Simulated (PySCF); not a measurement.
# Me3Si(SMe): NMR shifts in gas and solvents

Aim: compute the NMR shifts of Me3Si(SMe) (`CS[Si](C)(C)C`), and see what a dielectric continuum does where one was used.

The runs use PySCF 2.14.0, with density-fitted response routines of our own; the level of theory stands in each step. All values are computed, except where a source is named. Atoms are numbered from 0 throughout.

**Experimental background.**

U. Herzog, Habilitationsschrift, TU Bergakademie Freiberg, 2002/2003 reports, for a solution: 29Si shift of Si2 against TMS 16.46 ppm.

The runs below are set against these values where they give the same quantity.

## Step 1: The starting structure

18 atoms, charge 0, multiplicity 1; geometry from: GFN2-xTB. The atoms were then displaced at random by about 0.01 Å, so the start is not that level's minimum.

Bonds of the start (Å): C0–S1 1.83, S1–Si2 2.19, Si2–C3 1.90, Si2–C4 1.88, Si2–C5 1.91, C0–H6 1.11, C0–H7 1.08, C0–H8 1.05, C3–H9 1.11, C3–H10 1.05, C3–H11 1.10, C4–H12 1.10, C4–H13 1.08, C4–H14 1.09, C5–H15 1.08, C5–H16 1.09, C5–H17 1.09.

## Step 2: Optimising the geometry at PBE0-D3(BJ)/def2-TZVP

What the job is given:

```
{"job": {"xc": "PBE0", "basis": "def2-TZVP", "d3": "d3bj", "grid": 2, "shake": 0.01, "kind": "geom"}, "charge": 0, "multiplicity": 1}
C      2.441340     0.652000     0.527610
S      1.079390    -0.246580     1.348900
Si    -0.461510    -0.228560    -0.211380
C     -0.802710     1.579110    -0.687980
C     -1.946320    -1.086810     0.570750
C      0.191170    -1.179090    -1.728040
H      2.092970     1.679970     0.290690
H      3.265160     0.725040     1.216820
H      2.722530     0.160320    -0.358300
H     -1.713630     1.618700    -1.315280
H     -0.022310     2.034800    -1.215740
H     -1.032720     2.186550     0.199020
H     -2.808710    -1.089660    -0.118430
H     -1.728700    -2.101310     0.862790
H     -2.267580    -0.575780     1.481630
H     -0.593280    -1.293630    -2.454850
H      1.018970    -0.655000    -2.214980
H      0.538400    -2.168110    -1.443730
```

Command:

```bash
$ OMP_NUM_THREADS=2 python probes_run.py task.json out
```

This one command runs all jobs of the session in turn.

What it wrote:

```text
step   0  E = -847.03060366  max force = 0.038161
step   1  E = -847.03587294  max force = 0.007499
step   2  E = -847.03642849  max force = 0.002633
step   3  E = -847.03658922  max force = 0.000841
step   4  E = -847.03663874  max force = 0.001031
step   5  E = -847.03665778  max force = 0.000503
step   6  E = -847.03666584  max force = 0.000185
optimisation converged
```

Wall time 11 min (2 threads of Intel Xeon at 2.50GHz, shared host); peak memory 1.6 GiB.

The steps of the relaxation:

| step | energy from step 0 (eV) | largest force component (eV/Å) |
| --- | --- | --- |
| 0 | 0.0000 | 1.9623 |
| 1 | -0.1434 | 0.3856 |
| 2 | -0.1585 | 0.1354 |
| 3 | -0.1629 | 0.0432 |
| 4 | -0.1642 | 0.0530 |
| 5 | -0.1647 | 0.0259 |
| 6 | -0.1650 | 0.0095 |

Distances of close pairs at the start and the end, largest changes first:

| bond | before (Å) | after (Å) | change (Å) |
| --- | --- | --- | --- |
| S1–Si2 | 2.193 | 2.145 | -0.048 |
| C3–H10 | 1.047 | 1.093 | +0.046 |
| C0–H8 | 1.052 | 1.090 | +0.039 |
| Si2–C5 | 1.905 | 1.872 | -0.033 |
| Si2–C3 | 1.900 | 1.871 | -0.029 |
| C0–H6 | 1.111 | 1.090 | -0.021 |
| C5–H15 | 1.076 | 1.094 | +0.019 |
| Si2–C4 | 1.885 | 1.868 | -0.017 |

The final coordinates are the input of the step that follows.

| at the end point | value |
| --- | --- |
| rotational constants (GHz, main isotopes) | 2.711, 1.599, 1.484 |
| dipole moment (D) | 1.69 |

## Step 3: Shielding tensors: PBE0/pcSseg-2

What the job is given:

```
{"job": {"kind": "nmr", "xc": "PBE0", "basis": "pcSseg-2"}, "charge": 0, "multiplicity": 1}
C      2.287918     1.069522     0.445730
S      1.060846     0.091196     1.356074
Si    -0.399965    -0.261386    -0.174957
C     -1.070252     1.362407    -0.820188
C     -1.739431    -1.249889     0.672151
C      0.354873    -1.233393    -1.585159
H      1.869660     2.019543     0.113791
H      3.108092     1.271130     1.134150
H      2.680237     0.519291    -0.409585
H     -1.875313     1.186364    -1.539630
H     -0.295605     1.943036    -1.327342
H     -1.468442     1.967107    -0.002497
H     -2.557145    -1.457748    -0.023307
H     -1.350949    -2.204767     1.033226
H     -2.150119    -0.704938     1.524906
H     -0.401776    -1.461456    -2.341784
H      1.153545    -0.673156    -2.077291
H      0.773506    -2.175100    -1.223932
```

Method: GIAO PBE0/pcSseg-2 NMR shielding, non-relativistic, gas phase.

What it wrote:

```text
coarse grid: 15032 points
cycle   1  E = -846.9491783625  dE =  2.052e-01  |g| = 5.568e-01  |ddm| = 2.810e+00
cycle   2  E = -846.9427041651  dE =  6.474e-03  |g| = 5.767e-01  |ddm| = 8.276e-01
cycle   3  E = -847.0272934677  dE = -8.459e-02  |g| = 3.644e-02  |ddm| = 4.129e-01
cycle   4  E = -847.0275343426  dE = -2.409e-04  |g| = 2.304e-02  |ddm| = 6.891e-02
cycle   5  E = -847.0276727282  dE = -1.384e-04  |g| = 3.120e-03  |ddm| = 2.934e-02
cycle   6  E = -847.0276743691  dE = -1.641e-06  |g| = 1.089e-03  |ddm| = 4.271e-03
final grid: 132968 points
cycle   7  E = -847.0376261875  dE = -1.139e-04  |g| = 1.003e-02  |ddm| = 3.908e-02
cycle   8  E = -847.0376147348  dE =  1.145e-05  |g| = 1.203e-02  |ddm| = 1.403e-02
cycle   9  E = -847.0376501381  dE = -3.540e-05  |g| = 7.291e-04  |ddm| = 8.714e-03
cycle  10  E = -847.0376502557  dE = -1.176e-07  |g| = 3.317e-04  |ddm| = 1.156e-03
cycle  11  E = -847.0376502822  dE = -2.650e-08  |g| = 6.961e-05  |ddm| = 3.142e-04
cycle  12  E = -847.0376502833  dE = -1.083e-09  |g| = 2.055e-05  |ddm| = 7.578e-05
cycle  13  E = -847.0376502833  dE = -9.732e-11  |g| = 3.626e-06  |ddm| = 2.323e-05
converged SCF energy = -847.0376502833

GIAO shielding tensors (ppm)
atom      isotropic    diamagn.    paramagn.     s11        s22        s33       span
  0 C      174.167     245.242     -71.075    164.440    167.088    190.974     26.534
  1 S      664.236    1059.919    -395.683    598.591    607.655    786.462    187.872
  2 Si     324.277     880.658    -556.381    297.096    334.611    341.123     44.027
  3 C      186.128     248.480     -62.353    173.715    187.473    197.195     23.480
  4 C      186.371     247.014     -60.643    181.928    184.104    193.081     11.153
  5 C      186.365     247.896     -61.531    173.690    187.408    197.998     24.308
  6 H       29.566      31.488      -1.921     23.661     28.332     36.706     13.046
  7 H       29.594      29.233       0.361     23.717     26.742     38.323     14.606
  8 H       29.577      31.516      -1.940     23.604     28.565     36.561     12.957
  9 H       31.417      31.388       0.029     27.243     28.709     38.297     11.054
 10 H       30.963      32.510      -1.547     26.568     29.940     36.382      9.814
 11 H       31.427      31.714      -0.287     27.463     28.650     38.167     10.703
 12 H       31.419      30.618       0.801     27.217     28.610     38.430     11.212
 13 H       31.258      31.021       0.238     26.943     29.055     37.777     10.834
 14 H       31.253      31.130       0.123     26.873     29.127     37.759     10.886
 15 H       31.424      31.193       0.232     27.228     28.743     38.302     11.075
 16 H       30.957      32.316      -1.359     26.490     29.964     36.418      9.927
 17 H       31.456      31.370       0.086     27.502     28.610     38.256     10.753
```

Run time: 3 min. Hardware: 2 threads of Intel Xeon at 2.50GHz, shared host; peak memory 2.7 GiB.

The references, computed at this level on geometries of the same kind, shield at (ppm): 1H TMS 31.52, 13C TMS 186.0, 29Si TMS 342.2, 33S CS2 513. Their shielding less the atom's gives the shift. The references are single molecules in the gas phase. Atoms listed in one row are averaged.

| atoms | environment | σ (ppm) | δ (ppm) | measured |
| --- | --- | --- | --- | --- |
| C0 | methyl carbon bonded to S | 174.2 | 11.9 | – |
| C3, C4, C5 | methyl carbon bonded to Si | 186.3 | -0.3 | – |
| H6, H7, H8 | hydrogen on a methyl carbon bonded to S | 29.58 | 1.94 | – |
| H9, H10, H11, H12, H13 and 4 more | hydrogen on a methyl carbon bonded to Si | 31.29 | 0.24 | – |
| S1 | sulfur bonded to C, Si | 664 | -151 | – |
| Si2 | silicon bonded to 3 C, S | 324.3 | 17.9 | 16.5 |

Measured data from: solution; U. Herzog, Habilitationsschrift, TU Bergakademie Freiberg, 2002/2003, against TMS.

The run also stored atomic charges by several schemes (e):

| atoms | Mulliken | IAO | Hirshfeld | ESP fit |
| --- | --- | --- | --- | --- |
| C0 | -0.11 | -0.51 | -0.13 | -0.36 |
| S1 | -0.22 | -0.20 | -0.10 | -0.36 |
| Si2 | 0.47 | 1.05 | 0.37 | 0.92 |
| C3, C4, C5 | -0.27 | -0.75 | -0.23 | -0.70 |

Mayer bond orders: C0–S1 0.92, S1–Si2 1.14, Si2–C3 0.93, Si2–C4 0.96, Si2–C5 0.94.

## Step 4: Nuclear shieldings: KT3/pcSseg-2

Same as in step 3 but for these lines:

```diff
@@ -1,2 +1,2 @@
-{"job": {"kind": "nmr", "xc": "PBE0", "basis": "pcSseg-2"}, "charge": 0, "multiplicity": 1}
+{"job": {"kind": "nmr", "xc": "KT3", "basis": "pcSseg-2", "pop": false}, "charge": 0, "multiplicity": 1}
 C      2.287918     1.069522     0.445730
```

With the program's defaults for keys left out, this is: GIAO KT3/pcSseg-2 NMR shielding, non-relativistic, gas phase.

What it wrote:

```text
coarse grid: 15032 points
cycle   1  E = -855.0559677046  dE =  1.273e-01  |g| = 7.363e-01  |ddm| = 2.776e+00
cycle   2  E = -854.9071647933  dE =  1.488e-01  |g| = 1.021e+00  |ddm| = 1.509e+00
cycle   3  E = -855.2032062908  dE = -2.960e-01  |g| = 8.174e-02  |ddm| = 9.659e-01
cycle   4  E = -855.2046229376  dE = -1.417e-03  |g| = 4.325e-02  |ddm| = 1.559e-01
cycle   5  E = -855.2051310375  dE = -5.081e-04  |g| = 7.771e-03  |ddm| = 6.145e-02
cycle   6  E = -855.2051441293  dE = -1.309e-05  |g| = 2.316e-03  |ddm| = 1.172e-02
cycle   7  E = -855.2051453562  dE = -1.227e-06  |g| = 6.669e-04  |ddm| = 2.942e-03
final grid: 132968 points
cycle   8  E = -855.2411479203  dE = -4.129e-04  |g| = 1.259e-02  |ddm| = 7.962e-02
cycle   9  E = -855.2411478239  dE =  9.645e-08  |g| = 7.464e-03  |ddm| = 1.066e-02
cycle  10  E = -855.2411526243  dE = -4.800e-06  |g| = 3.693e-03  |ddm| = 1.046e-02
cycle  11  E = -855.2411564270  dE = -3.803e-06  |g| = 4.311e-04  |ddm| = 4.984e-03
cycle  12  E = -855.2411564698  dE = -4.284e-08  |g| = 1.608e-04  |ddm| = 6.574e-04
cycle  13  E = -855.2411564767  dE = -6.853e-09  |g| = 3.893e-05  |ddm| = 1.740e-04
cycle  14  E = -855.2411564771  dE = -3.565e-10  |g| = 9.445e-06  |ddm| = 4.500e-05
converged SCF energy = -855.2411564771

GIAO shielding tensors (ppm)
atom      isotropic    diamagn.    paramagn.     s11        s22        s33       span
  0 C      169.404     244.242     -74.837    158.539    161.876    187.798     29.260
  1 S      655.463    1062.318    -406.856    589.145    601.175    776.068    186.923
  2 Si     343.210     883.477    -540.267    316.712    353.069    359.848     43.136
  3 C      183.393     247.494     -64.100    170.903    184.883    194.394     23.491
  4 C      183.317     245.509     -62.192    178.739    180.727    190.486     11.747
  5 C      183.650     246.948     -63.299    170.887    184.849    195.213     24.326
  6 H       29.544      31.650      -2.106     23.793     28.301     36.538     12.745
  7 H       29.660      28.766       0.895     24.042     26.926     38.012     13.970
  8 H       29.554      31.661      -2.107     23.744     28.527     36.393     12.649
  9 H       31.516      31.334       0.182     27.494     28.955     38.099     10.605
 10 H       31.017      32.542      -1.525     26.759     30.090     36.203      9.444
 11 H       31.537      31.748      -0.212     27.756     28.889     37.965     10.208
 12 H       31.522      30.371       1.152     27.504     28.826     38.237     10.734
 13 H       31.363      30.816       0.547     27.228     29.273     37.586     10.358
 14 H       31.358      30.956       0.402     27.160     29.347     37.567     10.406
 15 H       31.523      31.127       0.396     27.469     28.993     38.107     10.639
 16 H       31.011      32.329      -1.318     26.684     30.114     36.234      9.551
 17 H       31.570      31.358       0.211     27.801     28.851     38.057     10.256
```

Run time: 2.9 min. Hardware: 2 threads of Intel Xeon at 2.50GHz, shared host; peak memory 1.8 GiB.

In short: δ C0 13.8, C3 -0.2, S1 -120, Si2 16.1, H6 2.04, H9 0.25 ppm (means over like atoms).

## Step 5: Nuclear shieldings: wB97X-D/pcSseg-2

Same as in step 4 but for these lines:

```diff
@@ -1,2 +1,2 @@
-{"job": {"kind": "nmr", "xc": "KT3", "basis": "pcSseg-2", "pop": false}, "charge": 0, "multiplicity": 1}
+{"job": {"kind": "nmr", "xc": "wB97X-D", "basis": "pcSseg-2", "pop": false}, "charge": 0, "multiplicity": 1}
 C      2.287918     1.069522     0.445730
```

Method: GIAO wB97X-D/pcSseg-2 NMR shielding, non-relativistic, gas phase.

What it wrote:

```text
coarse grid: 15032 points
cycle   1  E = -847.3876754960  dE =  3.423e-01  |g| = 4.160e-01  |ddm| = 2.785e+00
cycle   2  E = -847.4160936649  dE = -2.842e-02  |g| = 2.830e-01  |ddm| = 5.675e-01
cycle   3  E = -847.4339803521  dE = -1.789e-02  |g| = 3.017e-02  |ddm| = 2.100e-01
cycle   4  E = -847.4342122681  dE = -2.319e-04  |g| = 1.187e-02  |ddm| = 3.894e-02
cycle   5  E = -847.4342490919  dE = -3.682e-05  |g| = 4.422e-03  |ddm| = 1.729e-02
cycle   6  E = -847.4342545575  dE = -5.466e-06  |g| = 7.733e-04  |ddm| = 4.928e-03
final grid: 132968 points
cycle   7  E = -847.4481338508  dE = -3.184e-04  |g| = 8.066e-03  |ddm| = 4.806e-02
cycle   8  E = -847.4481397547  dE = -5.904e-06  |g| = 6.168e-03  |ddm| = 9.967e-03
cycle   9  E = -847.4481476825  dE = -7.928e-06  |g| = 5.332e-04  |ddm| = 4.210e-03
cycle  10  E = -847.4481477740  dE = -9.150e-08  |g| = 2.609e-04  |ddm| = 8.359e-04
cycle  11  E = -847.4481477906  dE = -1.659e-08  |g| = 5.919e-05  |ddm| = 2.823e-04
cycle  12  E = -847.4481477919  dE = -1.359e-09  |g| = 1.764e-05  |ddm| = 1.039e-04
cycle  13  E = -847.4481477921  dE = -1.332e-10  |g| = 4.447e-06  |ddm| = 3.871e-05
converged SCF energy = -847.4481477921

GIAO shielding tensors (ppm)
atom      isotropic    diamagn.    paramagn.     s11        s22        s33       span
  0 C      174.873     245.136     -70.263    166.174    167.820    190.626     24.452
  1 S      664.270    1060.226    -395.955    597.910    601.438    793.464    195.554
  2 Si     323.163     880.339    -557.176    296.512    333.861    339.117     42.605
  3 C      186.137     248.512     -62.375    174.305    187.566    196.538     22.233
  4 C      186.678     246.973     -60.295    182.505    184.715    192.813     10.308
  5 C      186.354     247.813     -61.459    174.285    187.498    197.279     22.993
  6 H       29.751      31.660      -1.910     23.878     28.545     36.830     12.952
  7 H       29.756      29.333       0.424     23.872     26.879     38.517     14.645
  8 H       29.764      31.695      -1.931     23.819     28.779     36.694     12.875
  9 H       31.533      31.528       0.005     27.384     28.815     38.400     11.017
 10 H       31.115      32.749      -1.634     26.764     30.070     36.511      9.747
 11 H       31.526      31.882      -0.357     27.577     28.769     38.231     10.653
 12 H       31.542      30.772       0.770     27.356     28.737     38.532     11.176
 13 H       31.379      31.181       0.197     27.072     29.184     37.879     10.807
 14 H       31.375      31.298       0.076     27.005     29.257     37.862     10.857
 15 H       31.542      31.326       0.215     27.373     28.848     38.404     11.031
 16 H       31.109      32.559      -1.450     26.688     30.093     36.547      9.858
 17 H       31.550      31.523       0.027     27.612     28.725     38.313     10.701
```

It took 3.8 min on 2 threads of Intel Xeon at 2.50GHz, shared host; peak memory 2.7 GiB.

In short: δ C0 11.4, C3 -0.1, S1 -154, Si2 18.3, H6 1.88, H9 0.23 ppm (means over like atoms).

[end of part 1 of 2]
